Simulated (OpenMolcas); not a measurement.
# Ni⁴⁺ among point charges: CASSCF and CASPT2 levels and susceptibility

Aim: the splitting of the states of Ni⁴⁺ in the field of 6 point charges, its lowest levels with spin-orbit coupling and its magnetic susceptibility.

Method: state-averaged CASSCF and CASPT2, spin-orbit coupling by RASSI with atomic mean-field integrals. Code: OpenMolcas 26.06.

## (1) The system

* Species: Ni⁴⁺ (nickel, Z = 28, 24 electrons)
* Basis: ANO-RCC-VDZP [5s4p2d1f], 34 functions
* Scalar Hamiltonian: DKH2, point nucleus
* Inactive shells: 1s 2s 2p 3s 3p
* Active space: 6 electrons in 5 orbitals (3d)
* Some configurations of this space: 3d⁶
* Orbitals: optimised for each spin and parity, averaged over all roots

Outer shells as boxes (Hund's rule):

3d6
```
3d [↑↓][↑ ][↑ ][↑ ][↑ ]
```

The ion sits among 6 point charges of -1.5 e arranged as a trigonal prism (D3h), 1.95 Å from the ion, with a polar angle of 48.6° against the regular 49.1°.

The work runs as a chain of OpenMolcas steps in one folder; each step below is one input file. Labels, J, g values, rates, χT and fits are worked out afterwards by a script from the matrices that RASSI stores.

## (2) Basis and integrals

Contents of a.inp:

```
&GATEWAY
Coord
1

Ni 0.0 0.0 0.0
Basis=ANO-RCC-VDZP
Group=NoSym
NoMove
AngMom=0.0 0.0 0.0
AMFI
XField
6 Angstrom 0
1.462919 0.000000 1.289328 -1.500000
-0.731460 1.266925 1.289328 -1.500000
-0.731460 -1.266925 1.289328 -1.500000
1.462919 0.000000 -1.289328 -1.500000
-0.731460 1.266925 -1.289328 -1.500000
-0.731460 -1.266925 -1.289328 -1.500000
&SEWARD
```

Log:

```text
Basis set label: NI.ANO-RCC...5S4P2D1F.

      Electronic valence basis set:
      ------------------
      Associated Effective Charge  28.000000 au
      Associated Actual Charge     28.000000 au
      Nuclear Model: Point charge

      Shell  nPrim  nBasis  Cartesian Spherical Contaminant
         s      21       5        X
         p      15       4        X
         d      10       2                 X
         f       6       1                 X
                  Relativistic Douglas-Kroll-Hess integrals:
                    - DKH order of Hamiltonian: 2
                    - DKH order of Properties : 0
                  Atomic mean-field integrals
```

## (3) Reference wave functions, quintets, 5 roots

Contents of a.inp:

```
&RASSCF
FileOrb=start.orb
Symmetry=1
Spin=5
nActEl=6 0 0
Inactive=9
Ras2=5
CIRoot=5 5 1
SDav=5
CIMx=300
Iter=120 100
PrWF=0.3
OrbListing=Nothing
MaxOrb=0
>>> COPY $Project.JobIph JOB001
```

start.orb holds the contracted functions of the basis, ordered by shell, or the orbitals of the step before.

Log, cut to the lines that bear on the results:

```text
[...]
      Number of active orbitals                  5
[...]
      Spin quantum number                      2.0
[...]
      Active orbitals                            5
[...]
      Number of CSFs                             5
      Number of root(s) required                 5
[...]
      Convergence after  8 iterations
[...]
      Natural orbitals and occupation numbers for root  1
      sym 1:   1.000000   1.000000   1.000000   1.000000   2.000000
      Natural orbitals and occupation numbers for root  2
      sym 1:   2.000000   1.000000   1.000000   1.000000   1.000000
      Natural orbitals and occupation numbers for root  3
      sym 1:   1.000000   1.000000   2.000000   1.000000   1.000000
::    RASSCF root number  1 Total energy:  -1524.78099840
::    RASSCF root number  2 Total energy:  -1524.78099840
::    RASSCF root number  3 Total energy:  -1524.76876832
::    RASSCF root number  4 Total energy:  -1524.76578546
::    RASSCF root number  5 Total energy:  -1524.76578543
```

## (4) CASSCF: triplets, 45 roots

Contents of a.inp:

```
&RASSCF
FileOrb=start.orb
Symmetry=1
Spin=3
nActEl=6 0 0
Inactive=9
Ras2=5
CIRoot=45 45 1
SDav=45
CIMx=300
Iter=120 100
PrWF=0.3
OrbListing=Nothing
MaxOrb=0
>>> COPY $Project.JobIph JOB002
```

Log, cut to the lines that bear on the results:

```text
[...]
      Number of active orbitals                  5
[...]
      Spin quantum number                      1.0
[...]
      Active orbitals                            5
[...]
      Number of CSFs                            45
      Number of root(s) required                45
[...]
      Convergence after  7 iterations
[...]
      Natural orbitals and occupation numbers for root  1
      sym 1:   1.377809   0.820111   1.604158   1.377812   0.820110
      Natural orbitals and occupation numbers for root  2
      sym 1:   1.377802   0.820063   1.604272   1.377801   0.820062
      Natural orbitals and occupation numbers for root  3
      sym 1:   0.963545   1.067003   1.757378   1.144501   1.067573
::    RASSCF root number  1 Total energy:  -1524.64480687
::    RASSCF root number  2 Total energy:  -1524.64480444
::    RASSCF root number  3 Total energy:  -1524.64339415
[...]
::    RASSCF root number 27 Total energy:  -1524.60404703
::    RASSCF root number 28 Total energy:  -1524.60404702
::    RASSCF root number 29 Total energy:  -1524.60205508
::    RASSCF root number 30 Total energy:  -1524.60204465
```

## (5) Reference wave functions, singlets, 50 roots

Contents of a.inp:

```
&RASSCF
FileOrb=start.orb
Symmetry=1
Spin=1
nActEl=6 0 0
Inactive=9
Ras2=5
CIRoot=50 50 1
SDav=50
CIMx=300
Iter=120 100
PrWF=0.3
OrbListing=Nothing
MaxOrb=0
>>> COPY $Project.JobIph JOB003
```

Log, cut to the lines that bear on the results:

```text
[...]
      Number of active orbitals                  5
[...]
      Spin quantum number                      0.0
[...]
      Active orbitals                            5
[...]
      Number of CSFs                            50
      Number of root(s) required                50
[...]
      Convergence after  7 iterations
[...]
      Natural orbitals and occupation numbers for root  1
      sym 1:   0.717186   1.518604   1.528420   0.717186   1.518604
      Natural orbitals and occupation numbers for root  2
      sym 1:   0.716336   1.477437   1.062920   0.958275   1.785033
      Natural orbitals and occupation numbers for root  3
      sym 1:   0.958276   1.477503   1.784995   0.716335   1.062891
::    RASSCF root number  1 Total energy:  -1524.58322103
::    RASSCF root number  2 Total energy:  -1524.58196414
::    RASSCF root number  3 Total energy:  -1524.58196413
[...]
::    RASSCF root number 27 Total energy:  -1524.50924968
::    RASSCF root number 28 Total energy:  -1524.50924968
::    RASSCF root number 29 Total energy:  -1524.47931380
::    RASSCF root number 30 Total energy:  -1524.47711967
```

## (6) RASSI: spin-orbit coupling between the states

Contents of a.inp:

```
&RASSI
NrOfJobIphs=3 5 45 50
1 2 3 4 5
1 2 3 4 5 6 7 8 9 10 11 12 13 14 15 16 17 18 19 20 21 22 23 24 25 26 27
28 29 30 31 32 33 34 35 36 37 38 39 40 41 42 43 44 45
1 2 3 4 5 6 7 8 9 10 11 12 13 14 15 16 17 18 19 20 21 22 23 24 25 26 27
28 29 30 31 32 33 34 35 36 37 38 39 40 41 42 43 44 45 46 47 48 49 50
IphNames
JOB001
JOB002
JOB003
EJob
SpinOrbit
DIPRint=1.0
SOCoupling=1000.0
Subsets=2
Property=9
'ANGMOM' 1 'ANGMOM' 2 'ANGMOM' 3 'MLTPL  1' 1 'MLTPL  1' 2 'MLTPL  1' 3
'AMFI' 1 'AMFI' 2 'AMFI' 3
SOProperty=3
'ANGMOM' 1 'ANGMOM' 2 'ANGMOM' 3
```

Log, cut to the lines that bear on the results:

```text
SPIN-FREE ENERGIES:
  (Shifted by EMIN (a.u.) =      -1524.7809983985)
 SF State       Relative EMIN(au)   Rel lowest level(eV)    D:o, cm**(-1)      L_eff
     1             0.0000000000        0.0000000000              0.0000         2.0
     2             0.0000000021        0.0000000566              0.0005         2.0
     3             0.0122300792        0.3327974092           2684.1921         2.0
     4             0.0152129428        0.4139652623           3338.8550         2.0
     5             0.0152129639        0.4139658368           3338.8596         2.0
     6             0.1361915236        3.7059601521          29890.5844         4.9
     7             0.1361939540        3.7060262855          29891.1178         4.9
     8             0.1376042451        3.7444022629          30200.6410         5.0
     9             0.1376042467        3.7444023057          30200.6413         5.0
    10             0.1381381113        3.7589295032          30317.8111         4.8
[...]
Eigenvalues of complex Hamiltonian:
   -----------------------------------
  (Shifted by EMIN (a.u.) =      -1524.7809983985)
 SO State       Relative EMIN(au)   Rel lowest level(eV)    D:o, cm**(-1)     J-value
     1            -0.0043234976        0.0000000000              0.0000         1.6
     2            -0.0043234976        0.0000000000              0.0000         1.6
     3            -0.0025469118        0.0483433628            389.9155         2.4
     4            -0.0025469040        0.0483435753            389.9172         2.4
     5            -0.0007153630        0.0981823459            791.8940         2.7
     6            -0.0007153610        0.0981824006            791.8945         2.7
     7             0.0011908203        0.1500522341           1210.2529         2.6
     8             0.0011908224        0.1500522910           1210.2533         2.6
     9             0.0031595849        0.2036250477           1642.3468         2.0
    10             0.0032391974        0.2057914143           1659.8197         1.9
    11             0.0093537416        0.3721766388           3001.8070         3.7
[...]
```

These steps: 25 s of run time, 1 thread, shared host.

States without spin-orbit coupling:

```tsv
state	degeneracy	E (cm-1)	free-ion L (%)
5E	2	0	D (100)
5A1	1	2684	D (100)
5E	2	3339	D (100)
3A2	1	29891	H (95)
3A1	1	29891	H (95)
3E	2	30201	H (97)
3E	2	30318	H (89)
3E	2	30430	H (98)
3A2	1	30501	H (92)
3E	2	32153	H (100)
3E	2	33744	P (71)
3A2	1	34183	P (98)
3E	2	34720	F (98)
3A2	1	35077	F (98)
3A1	1	35079	F (98)
3A2	1	35980	F (93)
3E	2	36045	F (74)
3E	2	38037	G (98)
3A1	1	38040	G (99)
3E	2	38356	G (95)
3E	2	38836	G (94)
3A1	1	39274	G (96)
3A2	1	39276	G (96)
1A1	1	43407	I (99)
```

With spin-orbit coupling:

| E (cm-1) | Degeneracy | Label | 2S+1 | g |
| --- | --- | --- | --- | --- |
| 0.0 | 2 | E | 5 | 0.00 0.00 12.00 |
| 389.9 | 2 |  | 5 | 0.00 0.00 8.04 |
| 791.9 | 2 | E | 5 | 0.00 0.00 4.07 |
| 1210 | 2 | E | 5 | 0.00 0.00 0.08 |
| 1642 | 1 | A1 | 5 |  |
| 1660 | 1 | A2 | 5 |  |
| 3002 | 1 | A1 | 5 |  |
| 3050 | 2 | E | 5 | 0.00 0.00 3.72 |
| 3239 | 2 | E | 5 | 0.00 0.00 7.40 |
| 3842 | 2 |  | 5 | 0.00 0.00 9.97 |
| 4413 | 2 | E | 5 | 0.00 0.00 6.54 |
| 4484 | 2 | E | 5 | 0.00 0.00 3.43 |
| 4510 | 1 | A2 | 5 |  |
| 4973 | 2 | E | 5 | 0.00 0.00 4.77 |
| 5025 | 1 | A1 | 5 |  |
| 30314 | 2 | E | 3 | 0.00 0.00 9.95 |
| 30503 | 1 | A1 | 3 |  |
| 30504 | 1 | A2 | 3 |  |
| 30651 | 2 | E | 3 | 0.00 0.00 5.20 |
| 30790 | 1 | A1 | 3 |  |
| 30790 | 1 | A2 | 3 |  |
| 30809 | 2 | E | 3 | 0.00 0.00 2.41 |
| 30823 | 2 | E | 3 | 0.00 0.00 12.00 |
| 30872 | 1 | A1 | 3 |  |

The table of states holds 24 of 63 computed; the rest, higher up, is left out. Labels of spin-orbit levels are those of the rotation subgroup (D3 for D3h). Principal g values are given for doublets only; a zero marks a field direction without first-order Zeeman splitting.

Powder χT (cm³ K/mol): 4.51 at 2 K, 4.53 at 5 K, 4.55 at 10 K, 4.59 at 20 K, 4.71 at 50 K, 4.90 at 100 K, 5.04 at 150 K, 5.13 at 200 K, 5.18 at 250 K, 5.20 at 300 K.

Orbitals of the lowest block (energies include the constant potential of the surroundings):

```tsv
shell	space	energy (hartree)	mean occupation	⟨r²⟩ (bohr²)
1s	inactive	-308.6000	2.000	0.00389
2s	inactive	-38.5073	2.000	0.0700
2p	inactive	-32.9659	6.000	0.0566
3s	inactive	-4.8282	2.000	0.627
3p	inactive	-3.1045	6.000	0.681
3d	RAS2		6.000	0.890
```

## (7) CASPT2: IPEA 0.25, imaginary shift 0.1 (closed shells correlated: 3s 3p)

Contents of a.inp:

```
>>> COPY JOB001 $Project.JobIph
&CASPT2
Multistate=5 1 2 3 4 5
NoMult
Frozen=5
IPEA=0.25
Imaginary=0.1
MaxIter=60
WThr=0.0 0.3 0.05
PrWF=0.5
NoMix
>>> COPY JOB002 $Project.JobIph
&CASPT2
Multistate=45 1 2 3 4 5 6 7 8 9 10 11 12 13 14 15 16 17 18 19 20 21 22
23 24 25 26 27 28 29 30 31 32 33 34 35 36 37 38 39 40 41 42 43 44 45
NoMult
Frozen=5
IPEA=0.25
Imaginary=0.1
MaxIter=60
WThr=0.0 0.3 0.05
PrWF=0.5
NoMix
>>> COPY JOB003 $Project.JobIph
&CASPT2
Multistate=50 1 2 3 4 5 6 7 8 9 10 11 12 13 14 15 16 17 18 19 20 21 22
23 24 25 26 27 28 29 30 31 32 33 34 35 36 37 38 39 40 41 42 43 44 45 46
47 48 49 50
NoMult
Frozen=5
IPEA=0.25
Imaginary=0.1
MaxIter=60
WThr=0.0 0.3 0.05
PrWF=0.5
NoMix
```

Log, cut to the lines that bear on the results:

```text
[...]
      Active orbitals                            5
[...]
      E2 (Variational):          -0.2952602731
      Total energy:           -1525.0762586716
[...]
::    CASPT2 Root  1     Total energy:  -1525.07625867
::    CASPT2 Root  2     Total energy:  -1525.07626049
[...]
::    CASPT2 Root 27     Total energy:  -1524.83796801
::    CASPT2 Root 28     Total energy:  -1524.83808145
::    CASPT2 Root 29     Total energy:  -1524.80272042
::    CASPT2 Root 30     Total energy:  -1524.79916884
```

Time for this run: 8.6 s (1 thread, shared host).

SS-CASPT2: lowest energy less the reference's lowest, -0.2953 hartree; reference weights 0.956 to 0.966.

States without spin-orbit coupling:

```tsv
state	degeneracy	E (cm-1)	free-ion L (%)
5E	2	0	D (100)
5A1	1	2773	D (100)
5E	2	3595	D (100)
3A2	1	28883	P (98)
3E	2	29113	H (89)
3A2	1	29171	H (95)
3A1	1	29172	H (95)
3E	2	29183	P (71)
3A2	1	29385	H (92)
3E	2	29479	H (97)
3E	2	29488	H (98)
3E	2	31314	F (98)
3E	2	31406	H (100)
3A2	1	31739	F (98)
3A1	1	31741	F (98)
3E	2	32375	F (74)
3A2	1	33213	F (93)
3A1	1	35944	G (99)
3E	2	35961	G (98)
3E	2	36244	G (95)
3E	2	36929	G (94)
3A1	1	37473	G (96)
3A2	1	37474	G (96)
1A1	1	42662	I (99)
```

With spin-orbit coupling:

```json
{"E (cm-1)": "0", "Degeneracy": "2", "Label": "E", "2S+1": "5", "g": "0.00 0.00 12.00"}
{"E (cm-1)": "400", "Degeneracy": "2", "Label": "", "2S+1": "5", "g": "0.00 0.00 8.03"}
{"E (cm-1)": "800", "Degeneracy": "2", "Label": "E", "2S+1": "5", "g": "0.00 0.00 4.06"}
{"E (cm-1)": "1220", "Degeneracy": "2", "Label": "E", "2S+1": "5", "g": "0.00 0.00 0.07"}
{"E (cm-1)": "1650", "Degeneracy": "1", "Label": "A1", "2S+1": "5", "g": ""}
{"E (cm-1)": "1660", "Degeneracy": "1", "Label": "A2", "2S+1": "5", "g": ""}
{"E (cm-1)": "3130", "Degeneracy": "1", "Label": "A1", "2S+1": "5", "g": ""}
{"E (cm-1)": "3180", "Degeneracy": "2", "Label": "E", "2S+1": "5", "g": "0.00 0.00 3.76"}
{"E (cm-1)": "3370", "Degeneracy": "2", "Label": "E", "2S+1": "5", "g": "0.00 0.00 7.51"}
{"E (cm-1)": "4090", "Degeneracy": "2", "Label": "", "2S+1": "5", "g": "0.00 0.00 9.97"}
{"E (cm-1)": "4620", "Degeneracy": "2", "Label": "E", "2S+1": "5", "g": "0.00 0.00 6.44"}
{"E (cm-1)": "4730", "Degeneracy": "2", "Label": "E", "2S+1": "5", "g": "0.00 0.00 3.26"}
{"E (cm-1)": "4760", "Degeneracy": "1", "Label": "A2", "2S+1": "5", "g": ""}
{"E (cm-1)": "5180", "Degeneracy": "2", "Label": "E", "2S+1": "5", "g": "0.00 0.00 4.91"}
{"E (cm-1)": "5220", "Degeneracy": "1", "Label": "A1", "2S+1": "5", "g": ""}
{"E (cm-1)": "28690", "Degeneracy": "1", "Label": "A1", "2S+1": "3", "g": ""}
{"E (cm-1)": "28770", "Degeneracy": "2", "Label": "E", "2S+1": "3", "g": "0.00 0.00 3.11"}
{"E (cm-1)": "28950", "Degeneracy": "2", "Label": "E", "2S+1": "3", "g": "0.00 0.00 5.96"}
{"E (cm-1)": "29590", "Degeneracy": "2", "Label": "E", "2S+1": "3", "g": "0.00 0.00 9.93"}
{"E (cm-1)": "29620", "Degeneracy": "2", "Label": "E", "2S+1": "3", "g": "0.00 0.00 5.68"}
{"E (cm-1)": "29700", "Degeneracy": "2", "Label": "E", "2S+1": "3", "g": "0.00 0.00 2.43"}
{"E (cm-1)": "29730", "Degeneracy": "1", "Label": "A1", "2S+1": "3", "g": ""}
{"E (cm-1)": "29780", "Degeneracy": "1", "Label": "A1", "2S+1": "3", "g": ""}
{"E (cm-1)": "29780", "Degeneracy": "1", "Label": "A2", "2S+1": "3", "g": ""}
```

Powder χT (cm³ K/mol): 4.51 at 2 K, 4.52 at 5 K, 4.54 at 10 K, 4.58 at 20 K, 4.70 at 50 K, 4.89 at 100 K, 5.04 at 150 K, 5.12 at 200 K, 5.17 at 250 K, 5.19 at 300 K.

## (8) The methods side by side

A. CASSCF
B. SS-CASPT2, IPEA 0.25, imaginary shift 0.1 (closed shells correlated: 3s 3p)

```tsv
method	ground state	first state of that spin (cm-1)	first gap with spin-orbit (cm-1)	χT at 300 K
A	5E	5A1 2684	389.9	5.20
B	5E	5A1 2773	395.4	5.19
```

## (9) What came out

| quantity | value |
| --- | --- |
| method | SS-CASPT2, IPEA 0.25, imaginary shift 0.1 (closed shells correlated: 3s 3p) |
| spin-free ground state | 5E, 2-fold in its orbital part |
| first state of the same spin within the active space | 5A1 at 2770 cm⁻¹ |
| lowest level | 2-fold E, g = 0.00, 0.00, 12.00 |
| next level | 395.4 cm⁻¹ |
| χT at 300 K | 5.19 cm³ K/mol |
| effective moment at 300 K | 6.44 μB |

Cost by method:

```tsv
method	time of its own steps	time with the reference
A. CASSCF	25 s	25 s
B. SS-CASPT2, IPEA 0.25, imaginary shift 0.1, +3s 3p	8.6 s	34 s
```

Times are of one thread on a shared host.

What this shows: The spin-free ground state (5E) comes to 100 % from free-ion D terms and keeps the highest spin of the shell. χT at 300 K is 5.19, against 3.01 cm³ K/mol for the spin alone, so orbital moment adds to it. An active space of the d shell alone favours high spin; real ions in strong fields can be low spin. CASPT2 does not keep the components of a term degenerate, and the means are used. The field of point charges can differ much from that of real complexes. With metal d orbitals alone active, the gaps between spin states are rough; where two lie within a few thousand cm-1, their order is open. Point charges carry no covalency, so the field is a model and not that of real ligands.

Run times: of two timed runs behind this, the shorter needed 8.6 s of wall time and the longer 25 s, on one thread (processor not recorded).
